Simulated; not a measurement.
**AlF2 on Ti (001)**

Aim: for Ti, find where and how strongly AlF2 adsorbs.

Program: an electronic-structure code. Level of theory: DFT PBE+D3(BJ), scalar-relativistic, plane waves, PAW. These are calculated values, not measurements.

4 further runs of the same task are left out: 1 that didn't finish, 3 set aside as unsound or not needed.

## Step 1: The structure to begin with

The structure is trigonal, space group P3m1 (No. 156). The conventional cell has a = 2.886 Å, b = 2.886 Å, c = 23.861 Å, α = 90.00°, β = 90.00°, γ = 120.00°. Around Ti (site symmetry 3m) lie 9 Ti at 2.83 to 2.89 Å. Ti (site symmetry 3m) has 12 Ti at 2.83 to 2.90 Å in its first shell of neighbours. Ti (site symmetry 3m) is surrounded by 12 Ti at 2.73 to 2.90 Å. Ti (site symmetry 3m) is surrounded by 9 Ti at 2.73 to 2.89 Å.

As a file:

```
CELL_PARAMETERS angstrom
5.77293 0.00000 0.00000
-2.88646 4.99950 0.00000
0.00000 0.00000 23.86112
ATOMIC_POSITIONS crystal
Ti 0.33333 0.16667 0.35623
Ti 0.33333 0.66667 0.35623
Ti 0.83333 0.16667 0.35623
Ti 0.83333 0.66667 0.35623
Ti 0.16667 0.33333 0.45208
Ti 0.16667 0.83333 0.45208
Ti 0.66667 0.33333 0.45208
Ti 0.66667 0.83333 0.45208
Ti 0.33333 0.16667 0.55168
Ti 0.33333 0.66667 0.55168
Ti 0.83333 0.16667 0.55168
Ti 0.83333 0.66667 0.55168
Ti 0.16667 0.33333 0.64248
Ti 0.16667 0.83333 0.64248
Ti 0.66667 0.33333 0.64248
Ti 0.66667 0.83333 0.64248
```

Planes are indexed in the bulk's conventional cell (P6_3/mmc (No. 194)), a = 2.886 Å, b = 2.886 Å, c = 4.574 Å, α = 90.00°, β = 90.00°, γ = 120.00°.

It is a (001) slab, 6.9 Å thick as cut, with 17 Å of vacuum, in a 2×2 surface cell; its outer planes are Ti (top) and Ti (bottom). An earlier relaxation, lower half held, gave -39994.5951 eV, work function 4.51 eV (top face), 4.57 eV (bottom face), dipole along +c 0.010 e·Å per cell.

## Step 2: AlF2 at the top (Ti) site

File input.yaml:

```yaml
crystal:
  lattice:
    - [5.7729299511, 0.0, 0.0]
    - [-2.8864649755, 4.9995039919, 0.0]
    - [0.0, 0.0, 26.6911234734]
  atoms:
    - { symbol: Ti, position: [0.3333333333, 0.1666666667, 0.3184579326] }
    - { symbol: Ti, position: [0.3333333333, 0.6666666667, 0.3184579326] }
    - { symbol: Ti, position: [0.8333333333, 0.1666666667, 0.3184579326] }
    - { symbol: Ti, position: [0.8333333333, 0.6666666667, 0.3184579326] }
    - { symbol: Ti, position: [0.1666666667, 0.3333333333, 0.4041433913] }
    - { symbol: Ti, position: [0.1666666667, 0.8333333333, 0.4041433913] }
    - { symbol: Ti, position: [0.6666666667, 0.3333333333, 0.4041433913] }
    - { symbol: Ti, position: [0.6666666667, 0.8333333333, 0.4041433913] }
    - { symbol: Ti, position: [0.3333333333, 0.1666666667, 0.4931873782] }
    - { symbol: Ti, position: [0.3333333333, 0.6666666667, 0.4931873782] }
    - { symbol: Ti, position: [0.8333333333, 0.1666666667, 0.4931873782] }
    - { symbol: Ti, position: [0.8333333333, 0.6666666667, 0.4931873782] }
    - { symbol: Ti, position: [0.1666666667, 0.3333333333, 0.5743633384] }
    - { symbol: Ti, position: [0.1666666667, 0.8333333333, 0.5743633384] }
    - { symbol: Ti, position: [0.6666666667, 0.3333333333, 0.5743633384] }
    - { symbol: Ti, position: [0.6666666667, 0.8333333333, 0.5743633384] }
    - { symbol: Al, position: [0.1666666667, 0.3333333333, 0.6800164407] }
    - { symbol: F, position: [-0.0889298159, 0.0914468297, 0.7111129212] }
    - { symbol: F, position: [0.4222631492, 0.575219837, 0.7111129212] }
basis:
  ecutwfc: 420
kpoints:
  mp_grid: { grid: [6, 6, 1] }
hamiltonian:
  xc: pbe
  dispersion: d3bj
scf:
  occupations: { method: gaussian, width: 0.1 }
output:
  forces: true
  eigenvalues: true
  write_density: true
  write_potential: true
  elf: true
  volumetric_format: npy
relax:
  adjacent_minimum: "off"
  f_tol: 0.03
  max_steps: 70
  constraints: [{ sites: [0, 1, 2, 3, 4, 5, 6, 7] }]
efield:
  axis: 3
  dipole_correction: true
  ramp_width: 0.04
```

Launch:

```
> dft run input.yaml --threads 4 --pin off --max-ram 10240MiB --backend cpu --events-out ev --progress --plain --runs-dir out
```

The log of the run:

```text
Warning: RAYON_NUM_THREADS=4 ignored (pool sized by the plan → 4); use --threads N
Engine: dft, aarch64-unknown-linux-gnu
Pseudopotentials: kind: paw
Pseudopotential: Ti, paw, valence charge 12, recommended cutoff 420 eV (normal), Ti.paw
Pseudopotential: Al, paw, valence charge 3, recommended cutoff 420 eV (normal), Al.paw
Pseudopotential: F, paw, valence charge 7, recommended cutoff 420 eV (normal), F.paw
Functional definition: PBE
  parameter kappa = 0.804
  parameter beta = 0.06672455060314922
  exchange = pbe_x(kappa = kappa, mu = beta*pi^2/3)
  correlation = pbe_c(beta = beta)
Crystal: 19 atoms, lattice volume = 770.354 Å³
Basis set: ecut = 420 eV, 15125 PW (Γ), exchange–correlation on 80×80×360 points (8 copies of the dense FFT grid, shifted against one another)
Bands: 126, of which v1, the nominal top of the filled ones, is band 105 counted from 1 (104 counted from 0)
Symmetry: 1 space group operations
Space group: P1 (ITA 1), of the structure as read, at distance tolerance 9.2e-5 Å
k-points: 20 of 36 (time reversal used)
Non-local potential: Ti, projectors of the file, l = 0: 3, l = 1: 2, l = 2: 3, l = 3: 1
Non-local potential: Al, projectors of the file, l = 0: 2, l = 1: 2, l = 2: 1
Non-local potential: F, projectors of the file, l = 0: 2, l = 1: 2, l = 2: 1
PAW form: soft (Blöchl's): semilocal exchange-correlation on the pseudo side does not see the compensation charge
PAW one-centre angular grid: Ti, 590 points (default); XC on 64 Gauss nodes
PAW one-centre angular grid: Al, 110 points (default); XC on 64 Gauss nodes
PAW one-centre angular grid: F, 110 points (default); XC on 64 Gauss nodes
Initial density: superposition of atomic densities (neutral atoms: chi_scale 0, normalization atom), corrected by the library's trained network
Initial wavefunctions: pseudopotential atomic-orbital guess
Functional: x = pbe(κ = 0.804, μ = 0.2195149727645171), c = pbe(β = 0.06672455060314922)
SCF iter   1: F=—  HF=-42152.013963 eV  |F-HF|=—  |Δ(HF+E_count)|=         —  Δρ=7.32e-3  dr2=2.36e0  ethr=1.77e-3  p=-0.309 e·Å  D=-7.25e-2 V/Å  ΔV_dip=1.93 eV  dr2_dipole=1.34e-1  V_vac-E_F(+/−)=6.15/4.21 eV  ⟨swp⟩=8.9  Hψ=11682  notcnv=0
efield: sawtooth ramp at fractional position 0.9948 (placed from the atoms, in the widest stretch of the axis that holds none; the zero of the levels goes with the place), width 0.0400; the density the first Hamiltonian is built on has a dipole p = -0.309 e·Å; the dipole correction subtracts the counter field D = -7.25e-2 V/Å, which shifts the + side's vacuum level by +1.93 eV against the − side's; the planar-averaged density in the ramp window peaks in size at 9.1e-5 e/Å³
preconditioner: auto → LDOS  [metal: Δε(μ)=0.002 eV  Ē_g=2.728 eV  σ=0.100 eV  W_gap=0.01  n_scr=126 (ndim 8)  ℏωp=11.7 eV  f_vac=0.529  D(μ)=30.35/eV (n_scr^D=268)  β→1.0]
SCF iter   2: F=—  HF=-42151.959540 eV  |F-HF|=—  |Δ(HF+E_count)|=   5.44e-2  Δρ=2.35e-3  dr2=6.87e-2  ethr=1.13e-3  p=-0.364 e·Å  D=-8.54e-2 V/Å  ΔV_dip=2.28 eV  dr2_dipole=1.10e-4  V_vac-E_F(+/−)=6.73/4.45 eV  ⟨swp⟩=2.0  Hψ=3121  notcnv=0  defer=90
SCF iter   3: F=—  HF=-42151.957783 eV  |F-HF|=—  |Δ(HF+E_count)|=   1.76e-3  Δρ=9.97e-4  dr2=1.41e-2  ethr=3.29e-5  p=-0.360 e·Å  D=-8.46e-2 V/Å  ΔV_dip=2.26 eV  dr2_dipole=5.87e-5  V_vac-E_F(+/−)=6.73/4.48 eV  ⟨swp⟩=3.5  Hψ=4247  notcnv=0  defer=99
SCF iter   4: F=—  HF=-42151.957393 eV  |F-HF|=—  |Δ(HF+E_count)|=   3.90e-4  Δρ=3.68e-4  dr2=1.31e-3  ethr=6.73e-6  p=-0.353 e·Å  D=-8.30e-2 V/Å  ΔV_dip=2.22 eV  dr2_dipole=2.70e-5  V_vac-E_F(+/−)=6.71/4.50 eV  ⟨swp⟩=2.0  Hψ=3393  notcnv=0  defer=37
SCF iter   5: F=—  HF=-42151.957703 eV  |F-HF|=—  |Δ(HF+E_count)|=   3.10e-4  Δρ=2.21e-4  dr2=3.52e-4  ethr=6.27e-7  p=-0.353 e·Å  D=-8.28e-2 V/Å  ΔV_dip=2.21 eV  dr2_dipole=2.50e-6  V_vac-E_F(+/−)=6.72/4.51 eV  ⟨swp⟩=3.0  Hψ=3440  notcnv=0  defer=35
SCF iter   6: F=—  HF=-42151.957756 eV  |F-HF|=—  |Δ(HF+E_count)|=   5.24e-5  Δρ=7.61e-5  dr2=5.63e-5  ethr=1.69e-7  p=-0.351 e·Å  D=-8.23e-2 V/Å  ΔV_dip=2.20 eV  dr2_dipole=3.54e-6  V_vac-E_F(+/−)=6.71/4.51 eV  ⟨swp⟩=3.0  Hψ=3408  notcnv=0  defer=35
SCF iter   7: F=-42151.957782 eV  HF=-42151.957782 eV  |F-HF|=2.10e-7  |Δ(HF+E_count)|=   2.62e-5  Δρ=3.22e-5  dr2=9.41e-6  ethr=1.08e-8  p=-0.350 e·Å  D=-8.23e-2 V/Å  ΔV_dip=2.20 eV  dr2_dipole=5.47e-7  V_vac-E_F(+/−)=6.71/4.52 eV  ⟨swp⟩=31.9  Hψ=28163  notcnv=0
SCF 1 converged in 7 iterations: F = -42151.957782 eV  dr2 = 9.41e-6
relax step   1: F+E_penalty+E_count = -42151.95778179 eV  Δ(F+E_penalty+E_count) = +0.000e0 eV  max|allowed force component| = 6.965e-1 eV/Å  Δτ_max = 0.0000 Å  (7 SCF iters, dr2 threshold 2.25e-5 eV, accepted)
[... from here on, the SCF cycles and remarks between the steps are left out ...]
relax step   2: F+E_penalty+E_count = -42152.27293206 eV  Δ(F+E_penalty+E_count) = -3.152e-1 eV  max|allowed force component| = 6.444e-1 eV/Å  Δτ_max = 0.1986 Å  (7 SCF iters, dr2 threshold 3.03e-5 eV, accepted)
relax step   3: F+E_penalty+E_count = -42152.37020938 eV  Δ(F+E_penalty+E_count) = -9.728e-2 eV  max|allowed force component| = 7.280e-1 eV/Å  Δτ_max = 0.1967 Å  (6 SCF iters, dr2 threshold 2.60e-5 eV, accepted)
relax step   4: F+E_penalty+E_count = -42152.45706988 eV  Δ(F+E_penalty+E_count) = -8.686e-2 eV  max|allowed force component| = 2.522e-1 eV/Å  Δτ_max = 0.1948 Å  (7 SCF iters, dr2 threshold 1.00e-4 eV, accepted)
relax step   5: F+E_penalty+E_count = -42152.52398960 eV  Δ(F+E_penalty+E_count) = -6.692e-2 eV  max|allowed force component| = 2.481e-1 eV/Å  Δτ_max = 0.1953 Å  (7 SCF iters, dr2 threshold 7.63e-6 eV, accepted)
relax step   6: F+E_penalty+E_count = -42152.61065023 eV  Δ(F+E_penalty+E_count) = -8.666e-2 eV  max|allowed force component| = 2.805e-1 eV/Å  Δτ_max = 0.1948 Å  (8 SCF iters, dr2 threshold 7.39e-6 eV, accepted)
relax step   7: F+E_penalty+E_count = -42152.69429210 eV  Δ(F+E_penalty+E_count) = -8.364e-2 eV  max|allowed force component| = 2.851e-1 eV/Å  Δτ_max = 0.1948 Å  (6 SCF iters, dr2 threshold 7.62e-5 eV, accepted)
relax step   8: F+E_penalty+E_count = -42152.72775239 eV  Δ(F+E_penalty+E_count) = -3.346e-2 eV  max|allowed force component| = 4.229e-1 eV/Å  Δτ_max = 0.1950 Å  (6 SCF iters, dr2 threshold 8.13e-5 eV, accepted)
relax step   9: F+E_penalty+E_count = -42152.77776059 eV  Δ(F+E_penalty+E_count) = -5.001e-2 eV  max|allowed force component| = 4.065e-1 eV/Å  Δτ_max = 0.2000 Å  (6 SCF iters, dr2 threshold 1.00e-4 eV, accepted)
relax step  10: F+E_penalty+E_count = -42152.78709471 eV  Δ(F+E_penalty+E_count) = -9.334e-3 eV  max|allowed force component| = 3.003e-1 eV/Å  Δτ_max = 0.1241 Å  (6 SCF iters, dr2 threshold 1.00e-4 eV, accepted)
relax step  11: F+E_penalty+E_count = -42152.81292680 eV  Δ(F+E_penalty+E_count) = -2.583e-2 eV  max|allowed force component| = 1.281e-1 eV/Å  Δτ_max = 0.1235 Å  (6 SCF iters, dr2 threshold 4.92e-5 eV, accepted)
relax step  12: F+E_penalty+E_count = -42152.81942319 eV  Δ(F+E_penalty+E_count) = -6.496e-3 eV  max|allowed force component| = 9.657e-2 eV/Å  Δτ_max = 0.0437 Å  (6 SCF iters, dr2 threshold 2.99e-6 eV, accepted)
relax step  13: F+E_penalty+E_count = -42152.82391195 eV  Δ(F+E_penalty+E_count) = -4.489e-3 eV  max|allowed force component| = 6.478e-2 eV/Å  Δτ_max = 0.0506 Å  (7 SCF iters, dr2 threshold 1.70e-6 eV, accepted)
relax step  14: F+E_penalty+E_count = -42152.82512107 eV  Δ(F+E_penalty+E_count) = -1.209e-3 eV  max|allowed force component| = 2.904e-2 eV/Å  Δτ_max = 0.0169 Å  (5 SCF iters, dr2 threshold 1.89e-6 eV, accepted)
relax step  15: F+E_penalty+E_count = -42152.82512166 eV  Δ(F+E_penalty+E_count) = -5.876e-7 eV  max|allowed force component| = 2.907e-2 eV/Å  Δτ_max = 0.0000 Å  (3 SCF iters, accepted)
WARN: The output density's exchange-correlation potential varies sharply where the density is thin. Do not read a vacuum level from v_tot or v_xc, or from such a field of the output density. On a cell that repeats whose density bears no net charge and no dipole along the vacuum's axis use v_es (v_loc + v_h of the components); under efield.dipole_correction with no amplitude use v_es + v_field, which holds any external_charges[].barrier, or the levels of the report's work_function block, which leave it out; under a non-zero efield.amplitude the vacuum is tilted and has no level; on a cell that repeats and bears such a dipole with no correction it is tilted too, and efield.dipole_correction with no amplitude gives each side of its ramp a level where efield: is served; in a cell that repeats whose density bears a net charge (total_charge, or a fill off its count) it is curved and has none; of a slab under crystal.periodic whose density bears no net charge use v_es, which has a level on each side, short of where the two are joined; of another it falls or rises all the way out and has none; of a slab beside external_charges read slab_vacuum_level instead, which it has where they leave it neutral. The grid or the basis barely resolves most such structure, and the values can differ between equally converged runs; as a rule a tighter scf.convergence.dr2_threshold does not remove it. Where the density itself ripples (under the LDA too) a higher basis.ecutwfc lessens it. The files hold the spikes' plane waves up to the density's cutoff. Files: v_tot_of_output_density and the like, and their columns of v_z.tsv (output.write_potential); v_xc_of_output_density and the like, and their columns of v_comp_z.tsv (output.write_potential_components). Measured: with its Gaussian average of σ = 0.25 Å subtracted twice, the exchange-correlation potential is over 0.1 eV at 44 of the grid points where the equally averaged density (valence and model cores) is under 1e-3 e/Å³, and 0.222 eV at the most among them, at an averaged density of 9.6e-4 e/Å³. The input density's (outcome.potential() and, of a run that writes arrays, v_tot and v_xc) is over 0.1 eV, so measured, at 41 points of its own thin density, 0.222 eV at the most. See output.write_potential in the manual, Limitations
SCF converged after 3 iterations
Free energy (F): -42152.825122 eV
Harris-Foulkes:  -42152.825122 eV  (|F-HF|=1.28e-8)
Internal energy: -42152.712602 eV  (E = F + TS)
E sigma→0 (E₀):  -42152.768862 eV
Entropy (-TS):   -0.112520 eV (-5.922 meV/atom)
Fermi energy:    2.425571 eV
Dipole field:    D = -0.003126 V/Å  (p = -0.013310 e·Å, saw-weighted, corrected)
Work function:   Φ+ = 4.6844 eV   Φ− = 4.6009 eV
Levels:          The Fermi level and band energies are counted from a zero that moves with the ramp; work functions are not
--- Per-component energies (eV) ---
  E_band       = -4741.043632
  E_kinetic    = 4795.459717
  E_local      = -239082.557991  (includes V_loc(G=0)·N_el)
  E_nonlocal   = 294.870413
  E_hartree    = 117152.947657
  E_xc         = -1753.153063
  E_vxc        = -2176.773357  (∫ρ·V_xc dr)
  E_paw        = -17634.101321  (= ΣΔE_a)
  E_vpaw       = -2877.104686  (= ΣTr[D̂ρ^β])
  E_aug_tail   = 0.005995  (compensation charges beyond the density's cutoff)
  E_efield     = 0.000021  (sawtooth field / dipole correction)
  E_vefield    = -0.818441  (∫n·V_field dr)
  E_ewald      = 94081.707026
  E_disp       = -7.891056  (pairwise vdW)
  E_smearing   = -0.112520  (= −TS)
  E_closure    = 0.000000  (closes the sum)
  Σ components = -42152.825122   (vs F -42152.825122, Δ=0.00e0)
--- Forces (eV/Å), atoms counted from 1 ---
  atom   1  Ti    -0.10484797     0.04081972     0.44218304
  atom   2  Ti    -0.00726121    -0.10907441     0.44963069
  atom   3  Ti     0.07154044     0.03105611     0.47510370
  atom   4  Ti    -0.06695267     0.01523338     0.49290602
  atom   5  Ti    -0.03609024     0.09599639    -0.70405563
  atom   6  Ti    -0.19840339    -0.21705238    -0.73118060
  atom   7  Ti     0.31034886     0.01715193    -0.48180743
  atom   8  Ti     0.04076892     0.13849622     0.05711520
  atom   9  Ti     0.00225023    -0.01789938    -0.00184230
  atom  10  Ti    -0.00793674     0.00019252     0.00521639
  atom  11  Ti     0.00705716    -0.00096308    -0.00269796
  atom  12  Ti     0.00257178     0.00062254     0.00479595
  atom  13  Ti    -0.00588767    -0.00633604     0.01435697
  atom  14  Ti     0.00156900     0.00235652     0.00615125
  atom  15  Ti    -0.00459969     0.00004748     0.00162120
  atom  16  Ti     0.00962615    -0.00127293    -0.02017172
  atom  17  Al    -0.02260812    -0.02573253    -0.01262793
  atom  18  F      0.00393695     0.00725717    -0.00957331
  atom  19  F      0.00488437     0.02907251     0.01484746
  max |Σ_I F_I| component: 3.38e-5 eV/Å
--- Band table (eV; the first three rows and the last of 20) ---
  k-point 0: bands = ["-54.9875", "-54.3924", "-54.3754", "-54.3020", "-54.2959", "-54.2915", "-54.2867", "-54.2251", "-54.1608", "-54.0862", "-54.0797", "-54.0500", "-54.0355", "-53.8861", "-53.8168", "-53.6294", "-31.3745", "-31.2187", "-31.1542", "-30.9036", "-30.8986", "-30.8923", "-30.8766", "-30.8313", "-30.8293", "-30.8021", "-30.7948", "-30.7770", "-30.7419", "-30.7009", "-30.6612", "-30.6300", "-30.6096", "-30.5646", "-30.5460", "-30.5400", "-30.5097", "-30.4665", "-30.4609", "-30.4549", "-30.4535", "-30.4242", "-30.3888", "-30.3425", "-30.3268", "-30.3249", "-30.3206", "-30.3144", "-30.2635", "-30.2540", "-30.2462", "-30.2354", "-30.2114", "-30.1865", "-30.1694", "-30.1431", "-30.1082", "-30.1003", "-30.0073", "-29.9655", "-29.9363", "-29.8626", "-29.7816", "-29.7247", "-22.6419", "-22.4105", "-5.7089", "-4.4567", "-4.1768", "-3.8115", "-3.7763", "-3.4144", "-3.2896", "-2.3414", "-1.2988", "-0.4769", "-0.1134", "-0.0640", "0.0004", "0.0190", "0.1188", "0.1378", "0.2451", "0.3188", "0.3474", "0.4401", "0.5922", "0.7710", "0.9361", "1.0136", "1.1591", "1.2010", "1.4962", "1.6128", "1.7075", "1.7435", "1.8018", "1.8670", "2.1748", "2.3048", "2.3176", "2.6387", "2.6902", "2.7542", "2.8136", "2.8296", "2.9024", "2.9941", "3.0403", "3.1074", "3.1963", "3.2033", "3.2604", "3.3166", "3.3317", "3.3524", "3.4038", "3.4645", "3.5122", "3.5214", "3.5722", "3.6190", "3.6667", "3.7584", "3.8084", "3.9008"]
[... 3 lines left out ...]
--- Relaxed structure (15 steps of the walk, 15 accepted, 0 SCFs on fresh bases) ---
  F+E_penalty+E_count = -42152.82512166 eV   max|allowed force component| = 2.907e-2 eV/Å
  atoms:
    - { symbol: Ti, position: [0.33333333330000003, 0.16666666670000002, 0.31845793260000005] }
    - { symbol: Ti, position: [0.33333333330000003, 0.6666666667, 0.31845793260000005] }
    - { symbol: Ti, position: [0.8333333333000001, 0.16666666670000002, 0.31845793260000005] }
    - { symbol: Ti, position: [0.8333333333000001, 0.6666666667, 0.31845793260000005] }
    - { symbol: Ti, position: [0.1666666667, 0.33333333330000003, 0.4041433913] }
    - { symbol: Ti, position: [0.16666666669999997, 0.8333333333, 0.4041433913] }
    - { symbol: Ti, position: [0.6666666667, 0.33333333330000003, 0.4041433913] }
    - { symbol: Ti, position: [0.6666666667, 0.8333333333, 0.4041433913] }
    - { symbol: Ti, position: [0.3250475681070829, 0.14821110350069766, 0.48763911637549007] }
    - { symbol: Ti, position: [0.3185007716178905, 0.6869430155800117, 0.48905424512241913] }
    - { symbol: Ti, position: [0.8141094887764638, 0.1588460196620897, 0.49194482228822284] }
    - { symbol: Ti, position: [0.8010559271232792, 0.6624561824835626, 0.5010860264847106] }
    - { symbol: Ti, position: [0.2080705511840465, 0.3451655520870878, 0.559556874205442] }
    - { symbol: Ti, position: [0.17890540668418947, 0.8355051417425573, 0.5767830603706399] }
    - { symbol: Ti, position: [0.653276199625677, 0.30699619247926707, 0.5793812611437752] }
    - { symbol: Ti, position: [0.6213488123707451, 0.7684618508802055, 0.6141069608273276] }
    - { symbol: Al, position: [0.17025911611793068, 0.2579953354667411, 0.6499481196479069] }
    - { symbol: F, position: [-0.11036400922623776, 0.014321097522744472, 0.6819007598983323] }
    - { symbol: F, position: [0.4227513702369278, 0.5368419125747349, 0.6827656813005822] }
```

Wall time 22 min (4 threads of Arm Neoverse V1, shared host); peak memory 2.9 GiB.

Relaxation path:

| step | energy from step 1 (eV/cell) | largest force component (eV/Å) |
| --- | --- | --- |
| 1 | 0.0000 | 0.6965 |
| 2 | -0.3152 | 0.6444 |
| 3 | -0.4124 | 0.7280 |
| 4 | -0.4993 | 0.2522 |
| 5 | -0.5662 | 0.2481 |
| 6 | -0.6529 | 0.2805 |
| 7 | -0.7365 | 0.2851 |
| 8 | -0.7700 | 0.4229 |
| 9 | -0.8200 | 0.4065 |
| 10 | -0.8293 | 0.3003 |
| 11 | -0.8551 | 0.1281 |
| 12 | -0.8616 | 0.0966 |
| 13 | -0.8661 | 0.0648 |
| 14 | -0.8673 | 0.0290 |
| 15 | -0.8673 | 0.0291 |

Step 1 is the start.

A dipole layer in the vacuum cancels the field that periodic copies would set up if the slab's two faces differ.

Atoms 1, 2, 3, 4, 5, 6, 7, 8 (counted from 1; the input counts from 0) are held at their places.

Read from this run: work function 4.68 eV (top face), 4.60 eV (bottom face); dipole along +c -0.013 e·Å per cell.

Density in a lattice plane of the grid's cell (edges 5.77 and 26.69 Å, at 0.167 of the third edge), which holds Ti and Al.

Values in e/Å³, 12 rows by 6 columns:
```
0.00 0.00 0.00 0.00 0.00 0.00
0.00 0.00 0.00 0.00 0.00 0.00
0.00 0.00 0.00 0.00 0.00 0.00
0.05 0.11 0.11 0.07 0.01 0.01
0.36 0.27 2.49 0.21 0.51 9.47
0.46 0.38 0.24 0.35 0.73 0.25
0.35 0.37 7.89 0.39 0.39 7.95
0.34 0.35 0.23 0.34 0.35 0.23
0.02 0.02 0.03 0.03 0.02 0.03
0.00 0.00 0.00 0.00 0.00 0.00
0.00 0.00 0.00 0.00 0.00 0.00
0.00 0.00 0.00 0.00 0.00 0.00
```
Columns run along the first of these edges and rows up along the second, over one cell in 6 and 12 even steps from the bottom left corner. Atoms in the plane (fractional): Ti at (0.33, 0.40), Ti at (0.83, 0.40), Ti at (0.84, 0.58), Al at (0.26, 0.65).

ELF in the same plane.

Values, 12 rows by 6 columns:
```
0.00 0.00 0.00 0.00 0.00 0.00
0.00 0.00 0.00 0.00 0.00 0.00
0.00 0.00 0.00 0.01 0.00 0.00
0.16 0.07 0.05 0.12 0.04 0.05
0.16 0.16 0.56 0.17 0.23 0.13
0.17 0.18 0.71 0.16 0.28 0.65
0.14 0.16 0.41 0.17 0.17 0.39
0.15 0.16 0.70 0.16 0.17 0.70
0.30 0.30 0.45 0.32 0.31 0.44
0.00 0.00 0.01 0.00 0.00 0.01
0.00 0.00 0.00 0.00 0.00 0.00
0.00 0.00 0.00 0.00 0.00 0.00
```
Columns run along the first of these edges and rows up along the second, over one cell in 6 and 12 even steps from the bottom left corner. Atoms in the plane (fractional): Ti at (0.33, 0.40), Ti at (0.83, 0.40), Ti at (0.84, 0.58), Al at (0.26, 0.65).

Both are smooth fields of the valence electrons: close to the nuclei they are not physical.

Outside the cores ELF peaks at 0.92 beside Al, off the lines to its neighbours, 1.0 Å from Al; 0.84 in the shell around F, 0.6 Å from F; 0.79 between the atoms, 1.7 Å from Ti.

[end of part 1 of 2]
